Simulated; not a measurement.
**GePO (doublet): PBE, r2SCAN, PBE0, B3LYP, r2SCANh over vertical spin and charge gaps and displaced geometries, cc-pVDZ**

How well do these functionals follow the top wave-function level for GePO (doublet) over vertical spin and charge gaps and displaced geometries?

Program: an electronic-structure code, Gaussian basis. Level of theory: cc-pVDZ, all electrons in the functionals. These are calculated values, not measurements.

The runs, in order: PBE, r2SCAN, PBE0, B3LYP, r2SCANh, at charge 0, doublet; charge 0, quartet; charge 1, singlet; charge 1, triplet; displaced geometry v1; displaced geometry v2 (not every functional at every point).

31 further runs of the same task are left out: 8 for a known fault of the program, 14 that didn't finish, 9 set aside as unsound or not needed. Runs told in other sessions of the task aren't counted.

## Step 1: The geometry

The geometry is a PBE0/def2-TZVP stationary point (not a proven minimum). No spin-orbit coupling is included. The filled d shell of Ge may be among the frozen orbitals whatever the setting's name suggests.

3 atoms, charge 0, spin multiplicity 2.

Atoms are counted from 1 here; the program's logs count them from 0.

Bond lengths: Ge1–O2 1.780 Å, O2–P3 1.598 Å. Angles: Ge1–O2–P3 180.0°.

No dispersion term is added. B3LYP takes the VWN-RPA correlation.

The geometry shown and the zero of energy belong to the point charge 0, doublet. The yardstick, UCCSD(T), and other wave-function levels (R restricted, U unrestricted, valence and pair active spaces) come from earlier runs.

## Step 2: PBE, charge 0, doublet

File in.yaml:

```yaml
crystal:
  periodic: [false, false, false]
  atoms:
    - {symbol: Ge, position_ang: [0.000000, 0.000000, 1.719200]}
    - {symbol: O, position_ang: [0.000000, 0.000000, -0.060500]}
    - {symbol: P, position_ang: [0.000000, 0.000000, -1.658700]}
basis:
  gaussian: {orbitals: cc-pVDZ}
magnetization: {spin_polarized: true, initial_magnetization: 1}
hamiltonian: {xc: {name: PBE}}
output: {orbitals: {seedname: orbitals}}
```

Started as:

```bash
dft run in.yaml --threads 1 --pin off --events-out ev --progress --plain --max-ram 2393MiB
```

The program printed, shortened:

```text
Functional definition: PBE
  name "PBE"
  cite "Perdew, Burke & Ernzerhof, Phys. Rev. Lett. 77, 3865 (1996) doi:10.1103/PhysRevLett.77.3865"
  parent pbe
[...]
650 factors; integrals over basis functions are off by at most 6.8e-4 eV
[...]
mean field -67836.63947711 eV, -2492.9505194579 hartree, gradient 3.2e-5 eV, S^2 1.132982; 9 other end points of the search recorded, 0 dependent functions left out
reference -67836.63950708 eV, -2492.9505205594 hartree; 28, 27 occupied and 31, 32 virtual orbitals, 650 factors
Total energy: -67836.63950708 eV, -2492.9505205594 hartree
```

It took 17 s on 1 thread of Arm Neoverse V1, shared host.

From the report: ⟨S²⟩ of the determinant 1.133 (pure doublet: 0.75).

## Step 3: PBE, charge 0, quartet

in.yaml, as its differences from that of step 2:

```diff
@@ -8,3 +8,3 @@
   gaussian: {orbitals: cc-pVDZ}
-magnetization: {spin_polarized: true, initial_magnetization: 1}
+magnetization: {spin_polarized: true, initial_magnetization: 3}
 hamiltonian: {xc: {name: PBE}}
```

The command is unchanged.

The program printed, shortened:

```text
Functional definition: PBE
  name "PBE"
  cite "Perdew, Burke & Ernzerhof, Phys. Rev. Lett. 77, 3865 (1996) doi:10.1103/PhysRevLett.77.3865"
  parent pbe
[...]
650 factors; integrals over basis functions are off by at most 6.8e-4 eV
[...]
mean field -67836.24253400 eV, -2492.9359320677 hartree, gradient 7.9e-5 eV, S^2 3.756889; 3 other end points of the search recorded, 0 dependent functions left out
reference -67836.24256589 eV, -2492.9359332398 hartree; 29, 26 occupied and 30, 33 virtual orbitals, 650 factors
Total energy: -67836.24256589 eV, -2492.9359332398 hartree
```

It took 5.5 s on 1 thread of Arm Neoverse V1, shared host.

From the report: ⟨S²⟩ of the determinant 3.757 (pure quartet: 3.75).

From charge 0, doublet: +38.3 kJ/mol.

## Step 4: PBE, charge 1, singlet

in.yaml, as its differences from that of step 3:

```diff
@@ -8,3 +8,4 @@
   gaussian: {orbitals: cc-pVDZ}
-magnetization: {spin_polarized: true, initial_magnetization: 3}
+total_charge: 1
+magnetization: {spin_polarized: true, initial_magnetization: 0}
 hamiltonian: {xc: {name: PBE}}
```

Same command.

The program printed, shortened:

```text
Functional definition: PBE
  name "PBE"
  cite "Perdew, Burke & Ernzerhof, Phys. Rev. Lett. 77, 3865 (1996) doi:10.1103/PhysRevLett.77.3865"
  parent pbe
[...]
650 factors; integrals over basis functions are off by at most 6.8e-4 eV
[...]
mean field -67829.72977180 eV, -2492.6965924714 hartree, gradient 2.2e-5 eV, S^2 1.007719; 10 other end points of the search recorded, 0 dependent functions left out
reference -67829.72980187 eV, -2492.6965935767 hartree; 27, 27 occupied and 32, 32 virtual orbitals, 650 factors
Total energy: -67829.72980187 eV, -2492.6965935767 hartree
```

Run time: 20 s. Hardware: 1 thread of Arm Neoverse V1, shared host.

From the report: ⟨S²⟩ of the determinant 1.008 (pure singlet: 0.00). The determinant of PBE (⟨S²⟩ 1.01) is far from a pure spin state, so its energy mixes those of several spin states; that is harmless only where they are near-degenerate.

From charge 0, doublet: +666.7 kJ/mol.

## Step 5: PBE, charge 1, triplet

in.yaml, as its differences from that of step 4:

```diff
@@ -9,3 +9,3 @@
 total_charge: 1
-magnetization: {spin_polarized: true, initial_magnetization: 0}
+magnetization: {spin_polarized: true, initial_magnetization: 2}
 hamiltonian: {xc: {name: PBE}}
```

Same command.

The program printed, shortened:

```text
Functional definition: PBE
  name "PBE"
  cite "Perdew, Burke & Ernzerhof, Phys. Rev. Lett. 77, 3865 (1996) doi:10.1103/PhysRevLett.77.3865"
  parent pbe
[...]
650 factors; integrals over basis functions are off by at most 6.8e-4 eV
[...]
mean field -67829.98507136 eV, -2492.7059745572 hartree, gradient 1.7e-5 eV, S^2 2.009407; 4 other end points of the search recorded, 0 dependent functions left out
reference -67829.98510306 eV, -2492.7059757221 hartree; 28, 26 occupied and 31, 33 virtual orbitals, 650 factors
Total energy: -67829.98510306 eV, -2492.7059757221 hartree
```

Wall time 4.8 s (1 thread of Arm Neoverse V1, shared host).

From the report: ⟨S²⟩ of the determinant 2.009 (pure triplet: 2.00).

From charge 0, doublet: +642.1 kJ/mol.

## Step 6: PBE, displaced geometry v1

File in.yaml:

```yaml
crystal:
  periodic: [false, false, false]
  atoms:
    - {symbol: Ge, position_ang: [-0.015433, -0.009008, 1.740840]}
    - {symbol: O, position_ang: [-0.016266, -0.025151, -0.050013]}
    - {symbol: P, position_ang: [0.031698, 0.034159, -1.690827]}
basis:
  gaussian: {orbitals: cc-pVDZ}
magnetization: {spin_polarized: true, initial_magnetization: 1}
hamiltonian: {xc: {name: PBE}}
output: {orbitals: {seedname: orbitals}}
```

Launched as before.

The program printed, shortened:

```text
Functional definition: PBE
  name "PBE"
  cite "Perdew, Burke & Ernzerhof, Phys. Rev. Lett. 77, 3865 (1996) doi:10.1103/PhysRevLett.77.3865"
  parent pbe
[...]
650 factors; integrals over basis functions are off by at most 7.2e-4 eV
[...]
mean field -67836.69160431 eV, -2492.9524350975 hartree, gradient 8.5e-6 eV, S^2 1.151834; 14 other end points of the search recorded, 0 dependent functions left out
reference -67836.69163450 eV, -2492.9524362069 hartree; 28, 27 occupied and 31, 32 virtual orbitals, 650 factors
Total energy: -67836.69163450 eV, -2492.9524362069 hartree
```

Wall time 47 s (1 thread of Arm Neoverse V1, shared host).

From the report: ⟨S²⟩ of the determinant 1.152 (pure doublet: 0.75).

From charge 0, doublet: -5.0 kJ/mol.

## Step 7: PBE, displaced geometry v2

File in.yaml:

```yaml
crystal:
  periodic: [false, false, false]
  atoms:
    - {symbol: Ge, position_ang: [0.084376, 0.005225, 1.714198]}
    - {symbol: O, position_ang: [-0.080498, 0.013599, -0.053909]}
    - {symbol: P, position_ang: [-0.003878, -0.018825, -1.660289]}
basis:
  gaussian: {orbitals: cc-pVDZ}
magnetization: {spin_polarized: true, initial_magnetization: 1}
hamiltonian: {xc: {name: PBE}}
output: {orbitals: {seedname: orbitals}}
```

Launched as before.

The program printed, shortened:

```text
Functional definition: PBE
  name "PBE"
  cite "Perdew, Burke & Ernzerhof, Phys. Rev. Lett. 77, 3865 (1996) doi:10.1103/PhysRevLett.77.3865"
  parent pbe
[...]
650 factors; integrals over basis functions are off by at most 6.9e-4 eV
[...]
mean field -67836.64004843 eV, -2492.9505404537 hartree, gradient 5.5e-6 eV, S^2 1.139604; 11 other end points of the search recorded, 0 dependent functions left out
reference -67836.64007809 eV, -2492.9505415438 hartree; 28, 27 occupied and 31, 32 virtual orbitals, 650 factors
Total energy: -67836.64007809 eV, -2492.9505415438 hartree
```

Wall time 28 s (1 thread of Arm Neoverse V1, shared host).

From the report: ⟨S²⟩ of the determinant 1.140 (pure doublet: 0.75).

From charge 0, doublet: -0.1 kJ/mol.

## Step 8: r2SCAN, charge 0, doublet

File in.yaml:

```yaml
crystal:
  periodic: [false, false, false]
  atoms:
    - {symbol: Ge, position_ang: [0.000000, 0.000000, 1.719200]}
    - {symbol: O, position_ang: [0.000000, 0.000000, -0.060500]}
    - {symbol: P, position_ang: [0.000000, 0.000000, -1.658700]}
basis:
  gaussian: {orbitals: cc-pVDZ}
magnetization: {spin_polarized: true, initial_magnetization: 1}
hamiltonian: {xc: {name: r2SCAN}}
```

The command is unchanged.

The program printed, shortened:

```text
Functional definition: r2SCAN
  name "r2SCAN"
  cite "Furness, Kaplan, Ning, Perdew & Sun, J. Phys. Chem. Lett. 11, 8208 (2020) doi:10.1021/acs.jpclett.0c02405"
  cite "Furness, Kaplan, Ning, Perdew & Sun, J. Phys. Chem. Lett. 11, 9248 (2020) doi:10.1021/acs.jpclett.0c03077"
  parent r2scan
[...]
650 factors; integrals over basis functions are off by at most 6.8e-4 eV
[...]
mean field -67849.35052908 eV, -2493.4176420022 hartree, gradient 5.0e-5 eV, S^2 1.424318; 8 other end points of the search recorded, 0 dependent functions left out
reference -67849.35053856 eV, -2493.4176423503 hartree; 28, 27 occupied and 31, 32 virtual orbitals, 650 factors
Total energy: -67849.35053856 eV, -2493.4176423503 hartree
```

Wall time 27 s (1 thread of Arm Neoverse V1, shared host).

From the report: ⟨S²⟩ of the determinant 1.424 (pure doublet: 0.75). The determinant of r2SCAN (⟨S²⟩ 1.42) is far from a pure spin state, so its energy mixes those of several spin states; that is harmless only where they are near-degenerate.

## Step 9: r2SCAN, charge 0, quartet

in.yaml, as its differences from that of step 8:

```diff
@@ -8,3 +8,4 @@
   gaussian: {orbitals: cc-pVDZ}
-magnetization: {spin_polarized: true, initial_magnetization: 1}
+magnetization: {spin_polarized: true, initial_magnetization: 3}
 hamiltonian: {xc: {name: r2SCAN}}
+output: {forces: true}
```

Same command.

The program printed:

```text
Functional definition: r2SCAN
  name "r2SCAN"
  cite "Furness, Kaplan, Ning, Perdew & Sun, J. Phys. Chem. Lett. 11, 8208 (2020) doi:10.1021/acs.jpclett.0c02405"
  cite "Furness, Kaplan, Ning, Perdew & Sun, J. Phys. Chem. Lett. 11, 9248 (2020) doi:10.1021/acs.jpclett.0c03077"
  parent r2scan
  parameter k0 = 0.174
  parameter k1 = 0.065
  parameter a1 = 4.9479
  exchange = r2scan_x(k0 = k0, k1 = k1, a1 = a1)
  correlation = r2scan_c
650 factors; integrals over basis functions are off by at most 6.8e-4 eV
mean field evaluation 1: about -67845.1011 eV, gradient 3.3e1 eV
mean field evaluation 2: about -67806.1822 eV, gradient 9.5e1 eV
mean field evaluation 4: about -67849.0119 eV, gradient 2.6e0 eV
mean field evaluation 8: about -67849.0764 eV, gradient 3.6e-2 eV
mean field evaluation 16: about -67849.0764 eV, gradient 9.0e-6 eV
mean field -67849.07640744 eV, -2493.4075682176 hartree, gradient 8.8e-6 eV, S^2 3.766634; 1 other end points of the search recorded, 0 dependent functions left out
the calculation of the forces begins
reference -67849.07641715 eV, -2493.4075685744 hartree; 29, 26 occupied and 30, 33 virtual orbitals, 650 factors
Total energy: -67849.07641715 eV, -2493.4075685744 hartree
Atom 0 at     0.000000     0.000000     1.719200 Å, force    -0.000000     0.000000     1.307499 eV/Å
Atom 1 at     0.000000     0.000000    -0.060500 Å, force     0.000000     0.000000    -0.032518 eV/Å
Atom 2 at     0.000000     0.000000    -1.658700 Å, force    -0.000000    -0.000000    -1.274981 eV/Å
Dipole moment:    -0.000000     0.000000     0.082385 e Å
```

Wall time 8.5 s (1 thread of Arm Neoverse V1, shared host).

From the report: ⟨S²⟩ of the determinant 3.767 (pure quartet: 3.75).

From charge 0, doublet: +26.4 kJ/mol.

## Step 10: r2SCAN, charge 1, singlet

in.yaml, as its differences from that of step 9:

```diff
@@ -8,3 +8,4 @@
   gaussian: {orbitals: cc-pVDZ}
-magnetization: {spin_polarized: true, initial_magnetization: 3}
+total_charge: 1
+magnetization: {spin_polarized: true, initial_magnetization: 0}
 hamiltonian: {xc: {name: r2SCAN}}
```

Same command.

The program printed:

```text
Functional definition: r2SCAN
  name "r2SCAN"
  cite "Furness, Kaplan, Ning, Perdew & Sun, J. Phys. Chem. Lett. 11, 8208 (2020) doi:10.1021/acs.jpclett.0c02405"
  cite "Furness, Kaplan, Ning, Perdew & Sun, J. Phys. Chem. Lett. 11, 9248 (2020) doi:10.1021/acs.jpclett.0c03077"
  parent r2scan
  parameter k0 = 0.174
  parameter k1 = 0.065
  parameter a1 = 4.9479
  exchange = r2scan_x(k0 = k0, k1 = k1, a1 = a1)
  correlation = r2scan_c
650 factors; integrals over basis functions are off by at most 6.8e-4 eV
mean field evaluation 1: about -67821.5786 eV, gradient 6.8e1 eV
mean field evaluation 2: about -67641.7493 eV, gradient 1.5e2 eV
mean field evaluation 4: about -67823.0185 eV, gradient 3.7e1 eV
mean field evaluation 8: about -67841.2166 eV, gradient 3.6e0 eV
mean field evaluation 16: about -67841.9341 eV, gradient 3.2e0 eV
mean field evaluation 32: about -67842.2918 eV, gradient 1.5e-1 eV
mean field evaluation 64: about -67839.0474 eV, gradient 1.3e1 eV
mean field evaluation 96: about -67841.3700 eV, gradient 1.1e-2 eV
mean field evaluation 128: about -67841.2853 eV, gradient 1.9e0 eV
mean field evaluation 160: about -67841.0453 eV, gradient 1.9e0 eV
mean field -67842.29240691 eV, -2493.1582607967 hartree, gradient 1.3e-5 eV, S^2 1.018290; 11 other end points of the search recorded, 0 dependent functions left out
the calculation of the forces begins
reference -67842.29241699 eV, -2493.1582611671 hartree; 27, 27 occupied and 32, 32 virtual orbitals, 650 factors
Total energy: -67842.29241699 eV, -2493.1582611671 hartree
Atom 0 at     0.000000     0.000000     1.719200 Å, force    -0.000000    -0.000000     0.005432 eV/Å
Atom 1 at     0.000000     0.000000    -0.060500 Å, force     0.000000     0.000000     1.133630 eV/Å
Atom 2 at     0.000000     0.000000    -1.658700 Å, force     0.000000     0.000000    -1.139062 eV/Å
Dipole moment:    -0.000000     0.000000     0.024155 e Å
```

It took 45 s on 1 thread of Arm Neoverse V1, shared host.

From the report: ⟨S²⟩ of the determinant 1.018 (pure singlet: 0.00). The determinant of r2SCAN (⟨S²⟩ 1.02) is far from a pure spin state, so its energy mixes those of several spin states; that is harmless only where they are near-degenerate.

From charge 0, doublet: +681.0 kJ/mol.

(Part 1 of 3 ends here.)
